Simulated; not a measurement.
# CH₄F₄MoO₂: one molecule under many settings

How do the results and run time of CH₄F₄MoO₂ respond when the settings are drawn wide?

Computed with an electronic-structure code, Gaussian basis. Level: the settings change from run to run.

**1. The relaxed structure**

An earlier PBE0-D4 in a triple-zeta def2 set relaxation fixed the geometry. Mo takes a core potential in def2 sets; no spin-orbit term is included.

SMILES `C[O][Mo]([OH])([F])([F])([F])[F]`, 12 atoms, charge 0, spin multiplicity 1.

Atoms are counted from 1 here; the program's logs count them from 0.

Bond lengths: C1–O2 1.396 Å, C1–H9 1.094 Å, C1–H10 1.091 Å, C1–H11 1.093 Å, O2–Mo3 1.800 Å, Mo3–O4 1.863 Å, Mo3–F5 1.855 Å, Mo3–F6 1.845 Å, Mo3–F7 1.862 Å, Mo3–F8 1.839 Å, O4–H12 0.963 Å. Angles: O2–C1–H9 108.6°, O2–C1–H10 108.8°, O2–C1–H11 108.8°, H9–C1–H10 110.6°, H9–C1–H11 110.1°, H10–C1–H11 110.0°, C1–O2–Mo3 143.3°, O2–Mo3–O4 89.8°, O2–Mo3–F5 168.0°, O2–Mo3–F6 100.3°, O2–Mo3–F7 85.0°, O2–Mo3–F8 94.9°, O4–Mo3–F5 83.1°, O4–Mo3–F6 169.8°, O4–Mo3–F7 95.1°, O4–Mo3–F8 92.7°, F5–Mo3–F6 87.1°, F5–Mo3–F7 86.0° and more.

**2. r2SCANh/cc-pVTZ-DK**

Set apart from the defaults: a grid of angular degree 23, D3(BJ) with three-body dispersion, relativity set to none.

in.yaml

```yaml
crystal:
  periodic: [false, false, false]
  atoms:
    - {symbol: C, position_ang: [0.858324, -1.762859, 0.498916]}
    - {symbol: O, position_ang: [0.089586, -0.621517, 0.736626]}
    - {symbol: Mo, position_ang: [-0.342136, 0.992031, 0.066631]}
    - {symbol: O, position_ang: [-1.341294, 0.164065, -1.270143]}
    - {symbol: F, position_ang: [-0.647373, 2.509676, -0.955017]}
    - {symbol: F, position_ang: [0.522772, 2.091402, 1.270306]}
    - {symbol: F, position_ang: [1.279568, 0.868259, -0.839324]}
    - {symbol: F, position_ang: [-1.813921, 1.221048, 1.145118]}
    - {symbol: H, position_ang: [1.749450, -1.471989, -0.065343]}
    - {symbol: H, position_ang: [1.137988, -2.204102, 1.456861]}
    - {symbol: H, position_ang: [0.263024, -2.473444, -0.080148]}
    - {symbol: H, position_ang: [-1.755997, 0.687421, -1.964484]}
basis:
  gaussian: {orbitals: cc-pVTZ-DK, final_grid: {core_spheres: 8, valence_spheres: 7, degree: 23}}
hamiltonian: {xc: {name: r2SCANh}, dispersion: d3bjatm, pseudopotentials: {relativity: none}}
```

Started as:

```sh
$ dft run in.yaml --threads 4 --pin off --events-out ev --progress --plain --max-ram 66560MiB --backend cuda --devices 0, --max-vram 37GiB
```

Log:

```text
Functional definition: r2SCANh
  name "r2SCANh"
  cite "Bursch, Neugebauer, Ehlert & Grimme, J. Chem. Phys. 156, 134105 (2022) doi:10.1063/5.0086040"
  cite "Furness, Kaplan, Ning, Perdew & Sun, J. Phys. Chem. Lett. 11, 8208 (2020) doi:10.1021/acs.jpclett.0c02405"
  cite "Furness, Kaplan, Ning, Perdew & Sun, J. Phys. Chem. Lett. 11, 9248 (2020) doi:10.1021/acs.jpclett.0c03077"
  parent r2scan
  parameter a = 0.1
  parameter k0 = 0.174
  parameter k1 = 0.065
  parameter a1 = 4.9479
  exchange = (1 - a)*r2scan_x(k0 = k0, k1 = k1, a1 = a1) + a*exact_x
  correlation = r2scan_c
1973 factors; their error is unknown
mean field evaluation 1: about -122578.1605 eV, gradient 1.1e2 eV
mean field evaluation 2: about -122276.2197 eV, gradient 4.2e2 eV
mean field evaluation 4: about -122589.3688 eV, gradient 6.8e1 eV
mean field evaluation 8: about -122597.3820 eV, gradient 1.1e0 eV
mean field evaluation 16: about -122597.4678 eV, gradient 1.3e-3 eV
mean field -122597.46783600 eV, -4505.3738434245 hartree, gradient 4.3e-5 eV, S^2 0.000000; 0 other end points of the search recorded, 0 dependent functions left out
reference -122597.46787181 eV, -4505.3738447408 hartree; 52, 52 occupied and 291, 291 virtual orbitals, 1973 factors
WARN: the results are in doubt because the basis set is contracted for relativity, which is off
Total energy: -122597.55018945 eV, -4505.3768698581 hartree
In doubt: the basis set is contracted for relativity, which is off
```

Wall time 9 s (1 × H100 (card shared with other runs) with 4 threads of AMD EPYC 7R13, shared host); peak host memory 0.89 GiB.

**3. HSE06/def2-mTZVPP**

Set apart from the defaults: coordinates scaled by 1.05, a grid of angular degree 47, D3(BJ) with three-body dispersion.

in.yaml

```yaml
crystal:
  periodic: [false, false, false]
  atoms:
    - {symbol: C, position_ang: [0.901240, -1.851002, 0.523862]}
    - {symbol: O, position_ang: [0.094065, -0.652593, 0.773457]}
    - {symbol: Mo, position_ang: [-0.359243, 1.041633, 0.069962]}
    - {symbol: O, position_ang: [-1.408359, 0.172268, -1.333650]}
    - {symbol: F, position_ang: [-0.679741, 2.635160, -1.002767]}
    - {symbol: F, position_ang: [0.548911, 2.195972, 1.333821]}
    - {symbol: F, position_ang: [1.343546, 0.911672, -0.881290]}
    - {symbol: F, position_ang: [-1.904617, 1.282100, 1.202374]}
    - {symbol: H, position_ang: [1.836922, -1.545589, -0.068610]}
    - {symbol: H, position_ang: [1.194887, -2.314307, 1.529704]}
    - {symbol: H, position_ang: [0.276175, -2.597116, -0.084155]}
    - {symbol: H, position_ang: [-1.843797, 0.721792, -2.062708]}
basis:
  gaussian: {orbitals: def2-mTZVPP, final_grid: {core_spheres: 20, valence_spheres: 16, degree: 47}}
hamiltonian: {xc: {name: HSE06}, dispersion: d3bjatm}
output: {forces: true}
```

Started as:

```sh
$ dft run in.yaml --threads 4 --pin off --events-out ev --progress --plain --max-ram 66560MiB --backend cpu
```

Log, cut to the lines that bear on the results:

```text
Functional definition: HSE06
  name "HSE06"
  cite "Heyd, Scuseria & Ernzerhof, J. Chem. Phys. 118, 8207 (2003) doi:10.1063/1.1564060"
  cite "Krukau, Vydrov, Izmaylov & Scuseria, J. Chem. Phys. 125, 224106 (2006) doi:10.1063/1.2404663"
  cite "Heyd & Scuseria, J. Chem. Phys. 120, 7274 (2004) doi:10.1063/1.1668634"
  cite "Ernzerhof & Perdew, J. Chem. Phys. 109, 3313 (1998) doi:10.1063/1.476928"
  cite "Perdew, Burke & Ernzerhof, Phys. Rev. Lett. 77, 3865 (1996) doi:10.1103/PhysRevLett.77.3865"
  parent pbe
[...]
  # The whole range is PBE's own exchange, as in plane waves. The composition of these papers is wPBEh.
[...]
1748 factors; their error is unknown
125 factors; integrals over basis functions are off by at most 6.5e-7 eV
[...]
Atom 2 at    -0.359243     1.041633     0.069962 Å, force     0.183167    -0.164857    -0.273530 eV/Å
Atom 3 at    -1.408359     0.172268    -1.333650 Å, force     0.217578     1.771978     0.036394 eV/Å
Atom 4 at    -0.679741     2.635160    -1.002767 Å, force     0.326328    -1.675126     1.061205 eV/Å
Atom 5 at     0.548911     2.195972     1.333821 Å, force    -0.969125    -1.189703    -1.323152 eV/Å
Atom 6 at     1.343546     0.911672    -0.881290 Å, force    -1.655403     0.104237     0.938118 eV/Å
Atom 7 at    -1.904617     1.282100     1.202374 Å, force     1.638574    -0.274241    -1.159211 eV/Å
Atom 8 at     1.836922    -1.545589    -0.068610 Å, force    -1.365590    -0.292461     0.832998 eV/Å
Atom 9 at     1.194887    -2.314307     1.529704 Å, force    -0.512784     0.799082    -1.348537 eV/Å
Atom 10 at     0.276175    -2.597116    -0.084155 Å, force     0.773062     1.154218     0.863846 eV/Å
Atom 11 at    -1.843797     0.721792    -2.062708 Å, force     0.976505    -0.879009     1.579138 eV/Å
Dipole moment:     0.040304    -1.062231    -0.212603 e Å
```

Wall time 7.5 s (4 threads of AMD EPYC 7R13, shared host); peak memory 0.87 GiB.

Largest force 2.054 eV/Å, dipole 5.21 D.

**4. PBE/def2-mTZVPP**

Options: a grid of angular degree 23, D4 dispersion, high accuracy.

in.yaml

```yaml
crystal:
  periodic: [false, false, false]
  atoms:
    - {symbol: C, position_ang: [0.858324, -1.762859, 0.498916]}
    - {symbol: O, position_ang: [0.089586, -0.621517, 0.736626]}
    - {symbol: Mo, position_ang: [-0.342136, 0.992031, 0.066631]}
    - {symbol: O, position_ang: [-1.341294, 0.164065, -1.270143]}
    - {symbol: F, position_ang: [-0.647373, 2.509676, -0.955017]}
    - {symbol: F, position_ang: [0.522772, 2.091402, 1.270306]}
    - {symbol: F, position_ang: [1.279568, 0.868259, -0.839324]}
    - {symbol: F, position_ang: [-1.813921, 1.221048, 1.145118]}
    - {symbol: H, position_ang: [1.749450, -1.471989, -0.065343]}
    - {symbol: H, position_ang: [1.137988, -2.204102, 1.456861]}
    - {symbol: H, position_ang: [0.263024, -2.473444, -0.080148]}
    - {symbol: H, position_ang: [-1.755997, 0.687421, -1.964484]}
basis:
  gaussian: {orbitals: def2-mTZVPP, final_grid: {core_spheres: 8, valence_spheres: 7, degree: 23}}
hamiltonian: {xc: {name: PBE}, dispersion: d4}
accuracy: high
```

Launched as before.

Log:

```text
Functional definition: PBE
  name "PBE"
  cite "Perdew, Burke & Ernzerhof, Phys. Rev. Lett. 77, 3865 (1996) doi:10.1103/PhysRevLett.77.3865"
  parent pbe
  parameter kappa = 0.804
  parameter beta = 0.06672455060314922
  exchange = pbe_x(kappa = kappa, mu = beta*pi^2/3)
  correlation = pbe_c(beta = beta)
4525 factors; integrals over basis functions are off by at most 5.8e-8 eV
mean field evaluation 1: about -17893.1861 eV, gradient 1.2e2 eV
mean field evaluation 2: about -17527.3420 eV, gradient 4.2e2 eV
mean field evaluation 4: about -17900.9671 eV, gradient 9.7e1 eV
mean field evaluation 8: about -17917.2283 eV, gradient 3.7e0 eV
mean field evaluation 16: about -17917.2492 eV, gradient 3.2e-3 eV
mean field -17917.24918095 eV, -658.4467626522 hartree, gradient 1.7e-8 eV, S^2 0.000000; 0 other end points of the search recorded, 0 dependent functions left out
reference -17917.24918866 eV, -658.4467629356 hartree; 38, 38 occupied and 178, 178 virtual orbitals, 4525 factors
Total energy: -17917.53333109 eV, -658.4572049771 hartree
```

Wall time 7.5 s (4 threads of AMD EPYC 7R13, shared host); peak memory 1.3 GiB.

**5. HF/def2-TZVPP**

Set apart from the defaults: atoms shaken by 0.08 Å, a point charge of 1.00 e beside it, the search for lower states set to off.

in.yaml

```yaml
crystal:
  periodic: [false, false, false]
  atoms:
    - {symbol: C, position_ang: [0.928835, -1.822588, 0.393411]}
    - {symbol: O, position_ang: [0.158611, -0.630021, 0.660742]}
    - {symbol: Mo, position_ang: [-0.327678, 1.177650, 0.028259]}
    - {symbol: O, position_ang: [-1.375312, 0.183599, -1.475128]}
    - {symbol: F, position_ang: [-0.647027, 2.420968, -0.808262]}
    - {symbol: F, position_ang: [0.399151, 2.040480, 1.346437]}
    - {symbol: F, position_ang: [1.384827, 0.817016, -0.684028]}
    - {symbol: F, position_ang: [-1.928915, 1.232596, 1.141803]}
    - {symbol: H, position_ang: [1.505822, -1.566111, -0.078061]}
    - {symbol: H, position_ang: [1.107413, -2.290480, 1.342046]}
    - {symbol: H, position_ang: [0.320467, -2.434896, 0.019225]}
    - {symbol: H, position_ang: [-1.775165, 0.649441, -1.936607]}
basis:
  gaussian: {orbitals: def2-TZVPP, point_charges: [{charge: 1.00, position_ang: [6.235, 0.668, 0.047]}]}
hamiltonian: {xc: {name: HF}}
scf: {lower_state_search: off}
output: {forces: true}
```

Started as:

```sh
$ dft run in.yaml --threads 4 --pin off --events-out ev --progress --plain --max-ram 66560MiB --backend cuda --devices 0, --max-vram 37GiB
```

Log, cut to the lines that bear on the results:

```text
Functional definition: HF
  name "HF"
  cite "Fock, Z. Phys. 61, 126 (1930) doi:10.1007/BF01340294"
  parent pbe
[...]
2070 factors; their error is unknown
[...]
mean field -17830.15666099 eV, -655.2461715773 hartree, gradient 1.9e-6 eV, S^2 0.000000; 0 other end points of the search recorded, 0 dependent functions left out
[...]
reference -17830.15666099 eV, -655.2461715773 hartree; 38, 38 occupied and 291, 291 virtual orbitals, 2070 factors
Total energy: -17830.15666099 eV, -655.2461715773 hartree
Atom 0 at     0.928835    -1.822588     0.393411 Å, force   -17.107450    -2.152835    18.300577 eV/Å
Atom 1 at     0.158611    -0.630021     0.660742 Å, force    -1.749184     3.150216    -0.379986 eV/Å
Atom 2 at    -0.327678     1.177650     0.028259 Å, force    -0.009857   -24.061059     8.860509 eV/Å
Atom 3 at    -1.375312     0.183599    -1.475128 Å, force    12.410400    -9.567498    14.873043 eV/Å
Atom 4 at    -0.647027     2.420968    -0.808262 Å, force    -2.902650    14.088638    -9.727039 eV/Å
Atom 5 at     0.399151     2.040480     1.346437 Å, force     1.185633     1.668416     1.664268 eV/Å
Atom 6 at     1.384827     0.817016    -0.684028 Å, force    -0.786762     2.108866    -0.486681 eV/Å
Atom 7 at    -1.928915     1.232596     1.141803 Å, force     2.893801     0.060540    -2.231773 eV/Å
Atom 8 at     1.505822    -1.566111    -0.078061 Å, force    20.081548     7.413217   -15.287076 eV/Å
Atom 9 at     1.107413    -2.290480     1.342046 Å, force     1.161411     0.394294     0.407916 eV/Å
Atom 10 at     0.320467    -2.434896     0.019225 Å, force    -4.623454    -4.828753    -3.871207 eV/Å
Atom 11 at    -1.775165     0.649441    -1.936607 Å, force   -10.501989    11.722899   -12.116330 eV/Å
Dipole moment:     0.028930     0.273593    -0.322886 e Å
Checks for a lower state left out: stability, starts, cluster_reference, orbital_swaps, neighbouring_geometries, increment
```

It took 6.5 s on 1 × H100 (card shared with other runs) with 4 threads of AMD EPYC 7R13, shared host; peak host memory 0.94 GiB.

Largest force 26.304 eV/Å, dipole 2.04 D.

**6. PBEsol/cc-pVTZ-DK**

Set apart from the defaults: charge +1, multiplicity 2.

in.yaml

```yaml
crystal:
  periodic: [false, false, false]
  atoms:
    - {symbol: C, position_ang: [0.858324, -1.762859, 0.498916]}
    - {symbol: O, position_ang: [0.089586, -0.621517, 0.736626]}
    - {symbol: Mo, position_ang: [-0.342136, 0.992031, 0.066631]}
    - {symbol: O, position_ang: [-1.341294, 0.164065, -1.270143]}
    - {symbol: F, position_ang: [-0.647373, 2.509676, -0.955017]}
    - {symbol: F, position_ang: [0.522772, 2.091402, 1.270306]}
    - {symbol: F, position_ang: [1.279568, 0.868259, -0.839324]}
    - {symbol: F, position_ang: [-1.813921, 1.221048, 1.145118]}
    - {symbol: H, position_ang: [1.749450, -1.471989, -0.065343]}
    - {symbol: H, position_ang: [1.137988, -2.204102, 1.456861]}
    - {symbol: H, position_ang: [0.263024, -2.473444, -0.080148]}
    - {symbol: H, position_ang: [-1.755997, 0.687421, -1.964484]}
basis:
  gaussian: {orbitals: cc-pVTZ-DK}
total_charge: 1
magnetization: {spin_polarized: true, initial_magnetization: 1}
hamiltonian: {xc: {name: PBEsol}}
output: {forces: true}
```

The command is unchanged.

Log, cut to the lines that bear on the results:

```text
Functional definition: PBEsol
  name "PBEsol"
  cite "Perdew et al., Phys. Rev. Lett. 100, 136406 (2008) doi:10.1103/PhysRevLett.100.136406"
  cite "Perdew, Burke & Ernzerhof, Phys. Rev. Lett. 77, 3865 (1996) doi:10.1103/PhysRevLett.77.3865"
  parent pbesol
[...]
1923 factors; their error is unknown
[...]
mean field -126105.11055847 eV, -4634.2773359100 hartree, gradient 2.2e-6 eV, S^2 0.756657; 10 other end points of the search recorded, 0 dependent functions left out
[...]
reference -126105.11064059 eV, -4634.2773389276 hartree; 52, 51 occupied and 291, 292 virtual orbitals, 1923 factors
Total energy: -126105.11064059 eV, -4634.2773389276 hartree
Relativity: scalar
Atom 0 at     0.858324    -1.762859     0.498916 Å, force     0.098932     1.265099     0.978302 eV/Å
Atom 1 at     0.089586    -0.621517     0.736626 Å, force     1.011484    -2.959629     0.596547 eV/Å
Atom 2 at    -0.342136     0.992031     0.066631 Å, force    -0.367772     3.316351     0.241080 eV/Å
Atom 3 at    -1.341294     0.164065    -1.270143 Å, force     0.500488     0.039885     0.236271 eV/Å
Atom 4 at    -0.647373     2.509676    -0.955017 Å, force    -0.091406    -0.342487    -0.023757 eV/Å
Atom 5 at     0.522772     2.091402     1.270306 Å, force    -0.091201    -0.173325    -0.275901 eV/Å
Atom 6 at     1.279568     0.868259    -0.839324 Å, force    -0.195966    -0.205184     0.244243 eV/Å
Atom 7 at    -1.813921     1.221048     1.145118 Å, force     0.391180    -0.217467    -0.293861 eV/Å
Atom 8 at     1.749450    -1.471989    -0.065343 Å, force     0.264618     0.120474    -0.646594 eV/Å
Atom 9 at     1.137988    -2.204102     1.456861 Å, force    -0.185046    -0.368106     0.442177 eV/Å
Atom 10 at     0.263024    -2.473444    -0.080148 Å, force    -0.437688    -0.612762    -0.487447 eV/Å
Atom 11 at    -1.755997     0.687421    -1.964484 Å, force    -0.897622     0.137148    -1.011061 eV/Å
Dipole moment:     0.124428    -1.459478    -0.249291 e Å
```

Wall time 25 s (1 × H100 (card shared with other runs) with 4 threads of AMD EPYC 7R13, shared host); peak host memory 1 GiB.

Largest force 3.345 eV/Å, ⟨S²⟩ 0.757.

**7. B2PLYP/def2-mTZVP**

This run has charge -1, multiplicity 2, a grid of angular degree 11, relativity set to none, the search for lower states set to off.

Edit in.yaml of step 6 so:

```diff
@@ -16,6 +16,7 @@
 basis:
-  gaussian: {orbitals: cc-pVTZ-DK}
-total_charge: 1
+  gaussian: {orbitals: def2-mTZVP, final_grid: {core_spheres: 5, valence_spheres: 4, degree: 11}}
+total_charge: -1
 magnetization: {spin_polarized: true, initial_magnetization: 1}
-hamiltonian: {xc: {name: PBEsol}}
+hamiltonian: {xc: {name: B2PLYP}, pseudopotentials: {relativity: none}}
+scf: {lower_state_search: off}
 output: {forces: true}
```

Started as:

```sh
$ dft run in.yaml --threads 4 --pin off --events-out ev --progress --plain --max-ram 66560MiB --backend cpu
```

Log, cut to the lines that bear on the results:

```text
Functional definition: B2PLYP
  name "B2PLYP"
  cite "Grimme, J. Chem. Phys. 124, 034108 (2006) doi:10.1063/1.2148954"
  cite "Becke, Phys. Rev. A 38, 3098 (1988) doi:10.1103/PhysRevA.38.3098"
  cite "Lee, Yang & Parr, Phys. Rev. B 37, 785 (1988) doi:10.1103/PhysRevB.37.785"
[...]
1707 factors; integrals over basis functions are off by at most 9.6e-4 eV
[...]
mean field -17901.49279166 eV, -657.8677260261 hartree, gradient 1.6e-6 eV, S^2 0.753750; 0 other end points of the search recorded, 0 dependent functions left out
7 core orbitals not correlated: weight in the atoms' cores, before any rotation towards them, 1.000 or more for the frozen orbitals, at most 0.000 for the correlated occupied ones
reference -17901.49297478 eV, -657.8677327554 hartree; 32, 31 occupied and 149, 150 virtual orbitals, 1707 factors
second order -57.12747407 eV of doubles, -0.00000000 eV of singles
[...]
Atom 3 at    -1.341294     0.164065    -1.270143 Å, force    -1.436867    -1.584813    -1.789611 eV/Å
Atom 4 at    -0.647373     2.509676    -0.955017 Å, force    -0.940661     2.713110    -2.018272 eV/Å
Atom 5 at     0.522772     2.091402     1.270306 Å, force     1.264529     1.405070     2.034351 eV/Å
Atom 6 at     1.279568     0.868259    -0.839324 Å, force     2.702953    -0.351524    -1.514218 eV/Å
Atom 7 at    -1.813921     1.221048     1.145118 Å, force    -2.691995     0.410000     2.220540 eV/Å
Atom 8 at     1.749450    -1.471989    -0.065343 Å, force     0.080334    -0.266644     0.016132 eV/Å
Atom 9 at     1.137988    -2.204102     1.456861 Å, force     0.061516    -0.162381    -0.007719 eV/Å
Atom 10 at     0.263024    -2.473444    -0.080148 Å, force     0.062107    -0.154329    -0.009770 eV/Å
Atom 11 at    -1.755997     0.687421    -1.964484 Å, force     0.120132     0.313181     0.011163 eV/Å
Dipole moment:     0.018434    -0.727536    -0.151831 e Å
Checks for a lower state left out: starts, cluster_reference, orbital_swaps, neighbouring_geometries, increment
```

It took 36 s on 4 threads of AMD EPYC 7R13, shared host; peak memory 1.1 GiB.

Largest force 4.594 eV/Å, ⟨S²⟩ 0.754.

**8. BCCD(T)/def2-mTZVP**

This run has high accuracy.

Edit in.yaml of step 7 so:

```diff
@@ -16,7 +16,5 @@
 basis:
-  gaussian: {orbitals: def2-mTZVP, final_grid: {core_spheres: 5, valence_spheres: 4, degree: 11}}
-total_charge: -1
-magnetization: {spin_polarized: true, initial_magnetization: 1}
-hamiltonian: {xc: {name: B2PLYP}, pseudopotentials: {relativity: none}}
-scf: {lower_state_search: off}
-output: {forces: true}
+  gaussian: {orbitals: def2-mTZVP}
+hamiltonian: {xc: {name: HF}}
+correlation: {method: bccd_t}
+accuracy: high
```

Started as:

```sh
$ dft run in.yaml --threads 4 --pin off --events-out ev --progress --plain --max-ram 66560MiB --backend cuda --devices 0, --max-vram 37GiB
```

Log, cut to the lines that bear on the results:

```text
Functional definition: HF
  name "HF"
  cite "Fock, Z. Phys. 61, 126 (1930) doi:10.1007/BF01340294"
  parent pbe
[...]
3817 factors; integrals over basis functions are off by at most 9.1e-8 eV
[...]
mean field -17836.07095028 eV, -655.4635176999 hartree, gradient 9.8e-8 eV, S^2 0.000000; 0 other end points of the search recorded, 0 dependent functions left out
7 core orbitals not correlated: weight in the atoms' cores, before any rotation towards them, 1.000 or more for the frozen orbitals, at most 0.000 for the correlated occupied ones
reference -17836.07095028 eV, -655.4635176999 hartree; 31, 31 occupied and 150, 150 virtual orbitals, 3817 factors
second order -48.62541570 eV of doubles, -0.00000000 eV of singles
cycle   1  -42.73864168 eV  change     5.9e0 eV  update   3.5e-1
[...]
cycle  30  -46.48747684 eV  change    2.3e-9 eV  update   3.5e-9
perturbative correction -2.66620517 eV, -0.0979812326 hartree
Total energy: -17885.22463229 eV, -657.2698821961 hartree
```

Run time: 12 s. Hardware: 1 × H100 (card shared with other runs) with 4 threads of AMD EPYC 7R13, shared host; peak host memory 1.1 GiB.

(Part 1 of 2 ends here.)
